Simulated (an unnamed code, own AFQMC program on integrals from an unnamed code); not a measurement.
# PtH2O (singlet): quantum Monte Carlo beside coupled cluster at distance Pt1–O2 = 4.434 Å, def2-SVP

How near does AFQMC come to the top of the ladder for PtH2O (singlet)?

Method: def2-SVP, frozen cores; program: unnamed code, Gaussian basis, and an in-house AFQMC program on its integrals; all values are calculated.

To be run: CCSD(T) on RHF; PBE (unrestricted); CCSDT(Q) on RHF; r2SCAN (unrestricted); PBE0 (unrestricted); B3LYP (unrestricted); wB97M-V (unrestricted); B2PLYP (unrestricted); Phaseless AFQMC, CISD trial on RHF; Phaseless AFQMC, single-determinant trial on RHF; UHF; CCSD(T) on UHF; CCSDT(Q) on UHF; Phaseless AFQMC, CISD trial on UHF; Phaseless AFQMC, single-determinant trial on UHF.

3 further runs of the same task are left out: 3 that didn't finish.

## Step 1: The geometry

The geometry derives from a PBE0/def2-TZVP stationary point (not a proven minimum). One bond is set to the value named and the two fragments are kept rigid. No spin-orbit coupling is included. Elements past krypton take def2 core potentials.

4 atoms, charge 0, spin multiplicity 1.

Atoms are counted from 1 here; the program's logs count them from 0.

Bond lengths: O2–H3 0.967 Å, O2–H4 0.967 Å. Angles: H3–O2–H4 106.9°.

## Step 2: CCSD(T) on RHF

Input file in.yaml:

```yaml
crystal:
  periodic: [false, false, false]
  atoms:
    - {symbol: Pt, position_ang: [-0.071856, 0.000000, 3.443709]}
    - {symbol: O, position_ang: [-0.322902, 0.000000, -0.983178]}
    - {symbol: H, position_ang: [0.197379, -0.777259, -1.230265]}
    - {symbol: H, position_ang: [0.197380, 0.777259, -1.230265]}
basis:
  gaussian: {orbitals: def2-SVP}
magnetization: {spin_polarized: false}
correlation: {method: ccsd_t, electrons: outside_noble_gas, hamiltonian_folder: ham}
```

On the command line:

```
> dft run in.yaml --threads 1 --pin off --events-out ev --progress --plain --max-ram 24576MiB --backend cuda --devices 0, --max-vram 18GiB
```

Output (excerpt; [...] marks lines left out):

```text
Functional definition: HF
  name "HF"
  cite "Fock, Z. Phys. 61, 126 (1930) doi:10.1007/BF01340294"
  parent pbe
[...]
560 factors; integrals over basis functions are off by at most 7.1e-4 eV
[...]
mean field -5287.67547890 eV, -194.3184897344 hartree, gradient 6.5e-6 eV, S^2 0.000000; 13 other end points of the search recorded, 0 dependent functions left out; unrestricted orbitals would lower it
determinant -5287.67547890 eV, -194.3184897344 hartree, with singles and doubles -5299.27885213 eV, -194.7449058355 hartree
determinant -5285.68525644 eV, -194.2453504081 hartree, with singles and doubles -5297.48090984 eV, -194.6788326751 hartree
determinant -5285.68488486 eV, -194.2453367527 hartree, with singles and doubles -5297.48049935 eV, -194.6788175899 hartree
determinant -5285.68022268 eV, -194.2451654207 hartree, with singles and doubles -5297.47943093 eV, -194.6787783261 hartree
determinant -5285.68004413 eV, -194.2451588591 hartree, with singles and doubles -5297.47885480 eV, -194.6787571537 hartree
determinant -5285.65839856 eV, -194.2443633992 hartree, with singles and doubles -5297.45295766 eV, -194.6778054513 hartree
determinant -5285.65831335 eV, -194.2443602676 hartree, with singles and doubles -5297.45290178 eV, -194.6778033979 hartree
5 core orbitals not correlated: weight in the atoms' cores, before any rotation towards them, 1.000 or more for the frozen orbitals, at most 0.000 for the correlated occupied ones
reference -5287.67547890 eV, -194.3184897344 hartree; 9, 9 occupied and 42, 42 virtual orbitals, 560 factors
second order -11.58468763 eV of doubles, -0.00000000 eV of singles
cycle   1  -11.60357071 eV  change   -2.0e-4 eV  update   2.6e-3
[...]
cycle  13  -11.60317158 eV  change   -4.1e-7 eV  update   1.9e-5
perturbative correction -0.26731121 eV, -0.0098235056 hartree
Total energy: -5299.54596168 eV, -194.7547219306 hartree
```

It took 17 s on 1 × NVIDIA H100 80GB HBM3 with 1 thread of AMD EPYC 7R13 (Zen 3), shared host; peak host memory 1.6 GiB.

From the report: correlation -11.8705 eV; T1 0.036; largest double amplitude 0.06.

This run also writes the integrals to the folder ham.

## Step 3: PBE (unrestricted)

Edit in.yaml of step 2 so:

```diff
@@ -9,3 +9,4 @@
   gaussian: {orbitals: def2-SVP}
-magnetization: {spin_polarized: false}
-correlation: {method: ccsd_t, electrons: outside_noble_gas, hamiltonian_folder: ham}
+magnetization: {spin_polarized: true, initial_magnetization: 0}
+hamiltonian: {xc: {name: PBE}}
+output: {orbitals: {seedname: orbitals}}
```

On the command line:

```
> dft run in.yaml --threads 1 --pin off --events-out ev --progress --plain --max-ram 8192MiB --backend cpu
```

Output (excerpt; [...] marks lines left out):

```text
Functional definition: PBE
  name "PBE"
  cite "Perdew, Burke & Ernzerhof, Phys. Rev. Lett. 77, 3865 (1996) doi:10.1103/PhysRevLett.77.3865"
  parent pbe
[...]
592 factors; their error is unknown
[...]
mean field -5321.67355636 eV, -195.5678960363 hartree, gradient 7.1e-6 eV, S^2 0.860641; 8 other end points of the search recorded, 0 dependent functions left out
reference -5321.67359497 eV, -195.5678974552 hartree; 14, 14 occupied and 42, 42 virtual orbitals, 592 factors
Total energy: -5321.67359497 eV, -195.5678974552 hartree
```

It took 36 s on 1 thread of AMD EPYC 7R13 (Zen 3), shared host; peak memory 1.6 GiB.

From the report: ⟨S²⟩ of the determinant 0.861 (pure singlet: 0.00). The determinant is far from a pure spin state, so its energy mixes those of several spin states (harmless only where they are near-degenerate, as at dissociation).

## Step 4: CCSDT(Q) on RHF

Edit in.yaml of step 3 so:

```diff
@@ -9,4 +9,3 @@
   gaussian: {orbitals: def2-SVP}
-magnetization: {spin_polarized: true, initial_magnetization: 0}
-hamiltonian: {xc: {name: PBE}}
-output: {orbitals: {seedname: orbitals}}
+magnetization: {spin_polarized: false}
+correlation: {method: ccsdt_q, electrons: outside_noble_gas}
```

On the command line:

```
> dft run in.yaml --threads 1 --pin off --events-out ev --progress --plain --max-ram 24576MiB --backend cuda --devices 0, --max-vram 18GiB
```

Output (excerpt; [...] marks lines left out):

```text
Functional definition: HF
  name "HF"
  cite "Fock, Z. Phys. 61, 126 (1930) doi:10.1007/BF01340294"
  parent pbe
[...]
963 factors; integrals over basis functions are off by at most 1.2e-6 eV
[...]
mean field -5287.67551153 eV, -194.3184909335 hartree, gradient 6.5e-6 eV, S^2 0.000000; 13 other end points of the search recorded, 0 dependent functions left out; unrestricted orbitals would lower it
determinant -5287.67551153 eV, -194.3184909335 hartree, with singles and doubles -5299.27890885 eV, -194.7449079200 hartree
determinant -5285.68528377 eV, -194.2453514122 hartree, with singles and doubles -5297.48095820 eV, -194.6788344524 hartree
determinant -5285.68491216 eV, -194.2453377558 hartree, with singles and doubles -5297.48054682 eV, -194.6788193343 hartree
determinant -5285.68025148 eV, -194.2451664792 hartree, with singles and doubles -5297.47948029 eV, -194.6787801402 hartree
determinant -5285.68007291 eV, -194.2451599166 hartree, with singles and doubles -5297.47890348 eV, -194.6787589428 hartree
determinant -5285.65842645 eV, -194.2443644240 hartree, with singles and doubles -5297.45300979 eV, -194.6778073671 hartree
determinant -5285.65834125 eV, -194.2443612932 hartree, with singles and doubles -5297.45295265 eV, -194.6778052673 hartree
5 core orbitals not correlated: weight in the atoms' cores, before any rotation towards them, 1.000 or more for the frozen orbitals, at most 0.000 for the correlated occupied ones
reference -5287.67551153 eV, -194.3184909335 hartree; 9, 9 occupied and 42, 42 virtual orbitals, 963 factors
second order -11.58474227 eV of doubles, -0.00000000 eV of singles
cycle   1  -11.36987028 eV  change    2.1e-1 eV  update   8.4e-2
[...]
cycle  63  -11.87519458 eV  change    5.8e-8 eV  update   9.5e-7
perturbative correction -0.01447530 eV, -0.0005319575 hartree
Total energy: -5299.56518141 eV, -194.7554282425 hartree
```

It took 30 s on 1 × NVIDIA H100 80GB HBM3 with 1 thread of AMD EPYC 7R13 (Zen 3), shared host; peak host memory 1.6 GiB.

From the report: correlation -11.8897 eV; T1 0.075; largest double amplitude 0.15.

## Step 5: r2SCAN (unrestricted)

Edit in.yaml of step 4 so:

```diff
@@ -9,3 +9,3 @@
   gaussian: {orbitals: def2-SVP}
-magnetization: {spin_polarized: false}
-correlation: {method: ccsdt_q, electrons: outside_noble_gas}
+magnetization: {spin_polarized: true, initial_magnetization: 0}
+hamiltonian: {xc: {name: r2SCAN}}
```

On the command line:

```
> dft run in.yaml --threads 1 --pin off --events-out ev --progress --plain --max-ram 8192MiB --backend cpu
```

Output (excerpt; [...] marks lines left out):

```text
Functional definition: r2SCAN
  name "r2SCAN"
  cite "Furness, Kaplan, Ning, Perdew & Sun, J. Phys. Chem. Lett. 11, 8208 (2020) doi:10.1021/acs.jpclett.0c02405"
  cite "Furness, Kaplan, Ning, Perdew & Sun, J. Phys. Chem. Lett. 11, 9248 (2020) doi:10.1021/acs.jpclett.0c03077"
  parent r2scan
[...]
592 factors; their error is unknown
[...]
mean field -5322.97157781 eV, -195.6155974448 hartree, gradient 7.4e-6 eV, S^2 0.954105; 13 other end points of the search recorded, 0 dependent functions left out
reference -5322.97159500 eV, -195.6155980766 hartree; 14, 14 occupied and 42, 42 virtual orbitals, 592 factors
Total energy: -5322.97159500 eV, -195.6155980766 hartree
```

Wall time 2.3 min (1 thread of AMD EPYC 7R13 (Zen 3), shared host); peak memory 1.6 GiB.

From the report: ⟨S²⟩ of the determinant 0.954 (pure singlet: 0.00). The determinant is far from a pure spin state, so its energy mixes those of several spin states (harmless only where they are near-degenerate, as at dissociation).

## Step 6: PBE0 (unrestricted)

Edit in.yaml of step 5 so:

```diff
@@ -10,2 +10,3 @@
 magnetization: {spin_polarized: true, initial_magnetization: 0}
-hamiltonian: {xc: {name: r2SCAN}}
+hamiltonian: {xc: {name: PBE0}}
+output: {orbitals: {seedname: orbitals}}
```

Same command.

Output (excerpt; [...] marks lines left out):

```text
Functional definition: PBE0
  name "PBE0"
  cite "Adamo & Barone, J. Chem. Phys. 110, 6158 (1999) doi:10.1063/1.478522"
  cite "Perdew, Burke & Ernzerhof, Phys. Rev. Lett. 77, 3865 (1996) doi:10.1103/PhysRevLett.77.3865"
  parent pbe
[...]
560 factors; integrals over basis functions are off by at most 7.1e-4 eV
[...]
mean field -5320.40358800 eV, -195.5212255598 hartree, gradient 2.2e-6 eV, S^2 0.882645; 10 other end points of the search recorded, 0 dependent functions left out
reference -5320.40361776 eV, -195.5212266535 hartree; 14, 14 occupied and 42, 42 virtual orbitals, 560 factors
Total energy: -5320.40361776 eV, -195.5212266535 hartree
```

Wall time 19 s (1 thread of AMD EPYC 7R13 (Zen 3), shared host); peak memory 1.6 GiB.

From the report: ⟨S²⟩ of the determinant 0.883 (pure singlet: 0.00). The determinant is far from a pure spin state, so its energy mixes those of several spin states (harmless only where they are near-degenerate, as at dissociation).

## Step 7: B3LYP (unrestricted)

Edit in.yaml of step 6 so:

```diff
@@ -10,3 +10,2 @@
 magnetization: {spin_polarized: true, initial_magnetization: 0}
-hamiltonian: {xc: {name: PBE0}}
-output: {orbitals: {seedname: orbitals}}
+hamiltonian: {xc: {name: B3LYP}}
```

Same command.

Output (excerpt; [...] marks lines left out):

```text
Functional definition: B3LYP
  name "B3LYP"
  cite "Stephens, Devlin, Chabalowski & Frisch, J. Phys. Chem. 98, 11623 (1994) doi:10.1021/j100096a001"
  cite "Becke, Phys. Rev. A 38, 3098 (1988) doi:10.1103/PhysRevA.38.3098"
  cite "Lee, Yang & Parr, Phys. Rev. B 37, 785 (1988) doi:10.1103/PhysRevB.37.785"
  cite "Vosko, Wilk & Nusair, Can. J. Phys. 58, 1200 (1980) doi:10.1139/p80-159"
[...]
560 factors; integrals over basis functions are off by at most 7.1e-4 eV
[...]
mean field -5324.18540647 eV, -195.6602048254 hartree, gradient 3.6e-6 eV, S^2 1.002925; 10 other end points of the search recorded, 0 dependent functions left out
reference -5324.18561924 eV, -195.6602126443 hartree; 14, 14 occupied and 42, 42 virtual orbitals, 560 factors
Total energy: -5324.18561924 eV, -195.6602126443 hartree
```

It took 44 s on 1 thread of AMD EPYC 7R13 (Zen 3), shared host; peak memory 1.6 GiB.

From the report: ⟨S²⟩ of the determinant 1.003 (pure singlet: 0.00). The determinant is far from a pure spin state, so its energy mixes those of several spin states (harmless only where they are near-degenerate, as at dissociation).

## Step 8: wB97M-V (unrestricted)

Edit in.yaml of step 7 so:

```diff
@@ -10,2 +10,3 @@
 magnetization: {spin_polarized: true, initial_magnetization: 0}
-hamiltonian: {xc: {name: B3LYP}}
+hamiltonian: {xc: {name: wB97M-V}}
+output: {orbitals: {seedname: orbitals}}
```

Same command.

Output (excerpt; [...] marks lines left out):

```text
Functional definition: wB97M-V
  name "wB97M-V"
  cite "Mardirossian & Head-Gordon, J. Chem. Phys. 144, 214110 (2016) doi:10.1063/1.4952647"
  cite "Becke, J. Chem. Phys. 107, 8554 (1997) doi:10.1063/1.475007"
  cite "Vydrov & Van Voorhis, J. Chem. Phys. 133, 244103 (2010) doi:10.1063/1.3521275"
  # Of w^i u^j: cxij and so on, Table III.
[...]
  gx(w, u) = 1 - cx + cx01*u + cx10*w
  gss(w, u) = css00 + css04*u^4 + css10*w + css20*w^2 + css43*w^4*u^3
  gos(w, u) = cos00 + cos10*w + (cos20 + cos21*u)*w^2 + (cos60 + cos61*u)*w^6
[...]
      + integral(e_c_pw_mod_opposite_spin*gos(b97_w_opposite, b97_u_opposite)) + vv10(b, c)
560 factors; integrals over basis functions are off by at most 7.1e-4 eV
142 factors; integrals over basis functions are off by at most 2.9e-5 eV
[...]
mean field -5319.56372821 eV, -195.4903612818 hartree, gradient 2.6e-6 eV, S^2 0.633107; 8 other end points of the search recorded, 0 dependent functions left out
reference -5319.56377428 eV, -195.4903629751 hartree; 14, 14 occupied and 42, 42 virtual orbitals, 560 factors
Total energy: -5319.56377428 eV, -195.4903629751 hartree
```

Wall time 4.4 min (1 thread of AMD EPYC 7R13 (Zen 3), shared host); peak memory 1.6 GiB.

From the report: ⟨S²⟩ of the determinant 0.633 (pure singlet: 0.00). The determinant is far from a pure spin state, so its energy mixes those of several spin states (harmless only where they are near-degenerate, as at dissociation).

## Step 9: B2PLYP (unrestricted)

Edit in.yaml of step 8 so:

```diff
@@ -10,3 +10,3 @@
 magnetization: {spin_polarized: true, initial_magnetization: 0}
-hamiltonian: {xc: {name: wB97M-V}}
-output: {orbitals: {seedname: orbitals}}
+hamiltonian: {xc: {name: B2PLYP}}
+correlation: {electrons: outside_noble_gas}
```

Same command.

Output (excerpt; [...] marks lines left out):

```text
Functional definition: B2PLYP
  name "B2PLYP"
  cite "Grimme, J. Chem. Phys. 124, 034108 (2006) doi:10.1063/1.2148954"
  cite "Becke, Phys. Rev. A 38, 3098 (1988) doi:10.1103/PhysRevA.38.3098"
  cite "Lee, Yang & Parr, Phys. Rev. B 37, 785 (1988) doi:10.1103/PhysRevB.37.785"
[...]
560 factors; integrals over basis functions are off by at most 7.1e-4 eV
[...]
mean field -5310.85015667 eV, -195.1701434339 hartree, gradient 1.8e-10 eV, S^2 1.004565; 10 other end points of the search recorded, 0 dependent functions left out
5 core orbitals not correlated: weight in the atoms' cores, before any rotation towards them, 1.000 or more for the frozen orbitals, at most 0.000 for the correlated occupied ones
reference -5310.85028761 eV, -195.1701482461 hartree; 9, 9 occupied and 42, 42 virtual orbitals, 560 factors
second order -13.17722170 eV of doubles, -0.00000000 eV of singles
Total energy: -5314.40813747 eV, -195.3008968168 hartree
```

It took 63 s on 1 thread of AMD EPYC 7R13 (Zen 3), shared host; peak memory 1.6 GiB.

From the report: ⟨S²⟩ of the determinant 1.005 (pure singlet: 0.00). The determinant is far from a pure spin state, so its energy mixes those of several spin states (harmless only where they are near-degenerate, as at dissociation).

## Step 10: Phaseless AFQMC, CISD trial on RHF

It reads the integrals that the CCSD(T) run on this determinant wrote.

On the command line:

```
> afqmc ham --method phaseless --trial cisd --walkers 4000 --populations 20 --least-time 60 --time-step 0.005 --steps-per-block 50 --equilibration-blocks 40 --max-blocks 4000 --target-error 0.00051 --factor-cut 1e-05 --seed 1061 --release-times 0.24,0.6,1.2,1.8,2.6 --release-step 0.04 --release-every 4 --taylor-order 6
```

Output:

```text
orbitals 51  electrons 9 9  factors 388 of 560
reference energy -194.31848973 Eh
CCSD correlation -0.42640843 Eh in 42 cycles, weight of the determinant in the CISD state 0.8433
energy of the start -194.744918 Eh
 block  time / (1/Eh)  mean weight  energy / Eh
     1     0.250  1.0002  -194.737271
     2     0.500  0.9999  -194.743175
     3     0.750  0.9997  -194.747564
     4     1.000  1.0001  -194.749296
     5     1.250  1.0001  -194.750613
     6     1.500  1.0000  -194.752306
     7     1.750  1.0003  -194.752135
     8     2.000  0.9999  -194.753600
     9     2.250  1.0001  -194.754327
    10     2.500  1.0003  -194.754752
    13     3.250  1.0004  -194.754368
    16     4.000  0.9998  -194.754161
    19     4.750  0.9999  -194.754354
    22     5.500  1.0001  -194.752895
    25     6.250  1.0004  -194.756901
    28     7.000  1.0000  -194.754934
    31     7.750  1.0001  -194.758248
    34     8.500  0.9999  -194.755937
    37     9.250  0.9998  -194.755060
    40    10.000  1.0001  -194.756686
    43    10.750  0.9998  -194.758265
    46    11.500  1.0000  -194.756621
    49    12.250  1.0005  -194.757904
    52    13.000  0.9997  -194.757116
    55    13.750  0.9999  -194.757054
    58    14.500  1.0005  -194.755712
    61    15.250  1.0004  -194.758309
    64    16.000  0.9998  -194.757733
    67    16.750  0.9998  -194.757361
    70    17.500  1.0004  -194.759110
    73    18.250  0.9996  -194.759915
    76    19.000  0.9999  -194.761782
    79    19.750  1.0004  -194.760549
    82    20.500  1.0000  -194.763205
    85    21.250  1.0002  -194.761707
    88    22.000  1.0000  -194.759094
    91    22.750  1.0004  -194.760486
    94    23.500  0.9996  -194.761322
    97    24.250  1.0001  -194.759924
   100    25.000  1.0002  -194.760892
   103    25.750  1.0000  -194.761350
   106    26.500  0.9997  -194.762554
   109    27.250  0.9998  -194.758939
   112    28.000  1.0003  -194.758524
   115    28.750  0.9997  -194.760462
   118    29.500  1.0006  -194.759751
error from the spread of 20 populations
released: time / (1/Eh)  energy / Eh  error  mean overlap
  0.24  -194.759785  0.000382  0.9992
  0.60  -194.760162  0.000477  0.9981
  1.20  -194.759788  0.000554  0.9886
  1.80  -194.760240  0.000674  0.9755
  2.60  -194.763360  0.004281  0.9665
energy -194.759493 +/- 0.000283 Eh
```

Energy -5299.6758 ± 0.0077 eV. The run doesn't count as converged. Caveats: constraint bias not in the error; halves of the run differ.

## Step 11: Phaseless AFQMC, single-determinant trial on RHF

It reads the integrals that the CCSD(T) run on this determinant wrote.

On the command line:

```
> afqmc ham --method phaseless --trial hf --walkers 4000 --populations 20 --least-time 40 --time-step 0.005 --steps-per-block 20 --equilibration-blocks 160 --max-blocks 4000 --target-error 0.00255 --factor-cut 1e-05 --seed 9683 --taylor-order 6
```

Output:

```text
orbitals 51  electrons 9 9  factors 388 of 560
reference energy -194.31848973 Eh
CCSD correlation -0.42640843 Eh in 42 cycles, weight of the determinant in the CISD state 0.8433
energy of the start -194.318489 Eh
 block  time / (1/Eh)  mean weight  energy / Eh
     1     0.100  1.0028  -194.457973
     2     0.200  1.0038  -194.547645
     3     0.300  1.0033  -194.605543
     4     0.400  1.0032  -194.643591
     5     0.500  1.0027  -194.669062
     6     0.600  1.0019  -194.685367
     7     0.700  1.0018  -194.704441
     8     0.800  1.0017  -194.720088
     9     0.900  1.0013  -194.729379
    10     1.000  1.0007  -194.731327
    13     1.300  1.0001  -194.737737
    19     1.900  1.0001  -194.745802
    25     2.500  1.0002  -194.752503
    31     3.100  1.0002  -194.747804
    37     3.700  1.0001  -194.760116
    43     4.300  0.9999  -194.756985
    49     4.900  1.0000  -194.743375
    55     5.500  0.9998  -194.751837
    61     6.100  1.0000  -194.752780
    67     6.700  1.0000  -194.754806
    73     7.300  0.9997  -194.754159
    79     7.900  1.0000  -194.760084
    85     8.500  1.0003  -194.762947
    91     9.100  1.0001  -194.763163
    97     9.700  1.0003  -194.762621
   103    10.300  0.9993  -194.752988
   109    10.900  0.9999  -194.756767
   115    11.500  1.0001  -194.755324
   121    12.100  1.0002  -194.761655
   127    12.700  0.9999  -194.774575
   133    13.300  1.0001  -194.774251
   139    13.900  0.9997  -194.764337
   145    14.500  0.9996  -194.769329
   151    15.100  0.9998  -194.770369
   157    15.700  1.0001  -194.780774
   163    16.300  0.9999  -194.765330
   169    16.900  0.9999  -194.769386
   175    17.500  0.9997  -194.769677
   181    18.100  0.9994  -194.772430
   187    18.700  0.9999  -194.766311
   193    19.300  0.9999  -194.757156
   199    19.900  1.0000  -194.760047
   205    20.500  1.0001  -194.757083
   211    21.100  0.9998  -194.769713
   217    21.700  0.9998  -194.780097
   223    22.300  1.0004  -194.767996
   229    22.900  0.9988  -194.768826
   235    23.500  1.0004  -194.770027
error from the spread of 20 populations
energy -194.767341 +/- 0.002071 Eh
```

Hardware: 1 × NVIDIA H100 80GB HBM3 with 2 threads of AMD EPYC 7R13 (Zen 3), shared host.

Energy -5299.8893 ± 0.0564 eV. Caveats: constraint bias not in the error.

## Step 12: UHF

Edit in.yaml of step 9 so:

```diff
@@ -10,3 +10,3 @@
 magnetization: {spin_polarized: true, initial_magnetization: 0}
-hamiltonian: {xc: {name: B2PLYP}}
-correlation: {electrons: outside_noble_gas}
+hamiltonian: {xc: hf}
+output: {orbitals: {seedname: orbitals}}
```

On the command line:

```
> dft run in.yaml --threads 1 --pin off --events-out ev --progress --plain --max-ram 24576MiB --backend cuda --devices 0, --max-vram 18GiB
```

Output (excerpt; [...] marks lines left out):

```text
Functional definition: HF
  name "HF"
  cite "Fock, Z. Phys. 61, 126 (1930) doi:10.1007/BF01340294"
  parent pbe
[...]
560 factors; integrals over basis functions are off by at most 7.1e-4 eV
[...]
mean field -5288.36921942 eV, -194.3439842283 hartree, gradient 9.8e-6 eV, S^2 1.010755; 8 other end points of the search recorded, 0 dependent functions left out
reference -5288.36921942 eV, -194.3439842283 hartree; 14, 14 occupied and 42, 42 virtual orbitals, 560 factors
Total energy: -5288.36921942 eV, -194.3439842283 hartree
```

Wall time 10 s (1 × NVIDIA H100 80GB HBM3 with 1 thread of AMD EPYC 7R13 (Zen 3), shared host); peak host memory 1.6 GiB.

From the report: ⟨S²⟩ of the determinant 1.011 (pure singlet: 0.00). The determinant is far from a pure spin state, so its energy mixes those of several spin states (harmless only where they are near-degenerate, as at dissociation).

(Continued in part 2 of 2.)
